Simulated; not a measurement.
Debugging a test of the smearing width of Mg₃Mn, space group Pm-3m (unnamed code's Python interface).

Input file `mg3mn.xyz`:
```text
4
Lattice="4.297571 0.0 0.0 0.0 4.297571 0.0 0.0 0.0 4.297571" Properties=species:S:1:pos:R:3:initial_magmoms:R:1 pbc="T T T"
Mg    2.14878550    2.14878550    0.00000000  0.00
Mg    2.14878550    0.00000000    2.14878550  0.00
Mg    0.00000000    2.14878550    2.14878550  0.00
Mn    0.00000000    0.00000000    0.00000000  5.20
```

Script `smear_mg3mn.py`:
```python
"""Smearing width test for Mg3Mn."""

import dft as az
import pandas as pd

params = {
    "ecut": 510,
    "kmesh": (5, 5, 5),
    "xc": "pbe",
}

cell = az.Crystal.from_extxyz("mg3mn.xyz")

job = (
    cell
    .spin("collinear")
    .basis(params["ecut"])
    .kpoints(mesh=params["kmesh"])
    .functional(params["xc"])
    .forces()
    .stress()
)

rows = []
for value in [0.3, 0.2, 0.1, 0.05]:
    summary = job.occupations("methfessel_paxton", width=value).run(threads=1).report
    rows.append((value, summary["free_energy_ev"] / len(summary["lattice"]["sites"]), summary["n_iterations"], sum(summary["stress_gpa"][i][i] for i in range(3)) / 3, max(abs(f) for row in summary["forces_ev_ang"] for f in row), summary["magnetization_mub"], summary["n_kpoints"]))

table = pd.DataFrame(rows, columns=["width (eV)", "F/atom (eV)", "iterations", "P (GPa)", "max component (eV/A)", "moment (muB)", "k-points"])
print(table.round(5).to_string(index=False))

# differences from the last row
for row in rows[:-1]:
    shift = 1000 * (row[1] - rows[-1][1])
    print(f"{row[0]}: {shift:+.2f} meV/atom" + ("  (within 1 meV)" if abs(shift) < 1 else ""))
```

`python smear_mg3mn.py` gives:
```text
Traceback (most recent call last):
  File "smear_mg3mn.py", line 16, in <module>
    .spin("collinear")
     ^^^^
AttributeError: 'Crystal' object has no attribute 'spin'
```

Find the fault and give the corrected script.

The fault: settings are called on the crystal, without .calculation(). The change:

```diff
--- before
+++ after
@@ -14,3 +14,3 @@
 job = (
-    cell
+    cell.calculation()
     .spin("collinear")
```

After the fix:

`python smear_mg3mn.py` gives:
```text
DeckWarning: where an SCF of this run starts from atoms to list the orders of its open shells, Mn (site 3, from 0) starts with 5.00 μB on its 3d shell, in the place of the 5.20 μB that the deck gives [...]
 width (eV)  F/atom (eV)  iterations  P (GPa)  max component (eV/A)  moment (muB)  k-points
       0.30  -2417.37224          14  0.21443                   0.0       3.78651        10
       0.20  -2417.37258          14  0.19821                   0.0       3.78563        10
       0.10  -2417.37249          13  0.10026                   0.0       3.73707        10
       0.05  -2417.37255          12  0.09072                   0.0       3.72730        10
0.3: +0.31 meV/atom  (within 1 meV)
0.2: -0.03 meV/atom  (within 1 meV)
0.1: +0.06 meV/atom  (within 1 meV)
```
(Warnings from the package without file and line, shortened.)

The magnetic order follows from the starting moments and needn't be the lowest. The mesh is modest for a metal, so energies can be off by several to tens of meV an atom and pressures by half a GPa or more; differences at equal mesh fare better. The overall sign of a collinear moment is arbitrary, and semilocal functionals can give small moments to compounds that are paramagnetic. Forces vanish by symmetry here and test nothing. The narrowest width needs the finest mesh, so the last row is no converged reference. Pressure is positive in compression. This cell is a computed structure, which may not be the phase found in nature. It ran for 21 s on 1 thread of Arm Neoverse V1 (shared host), peak memory 0.48 GiB.
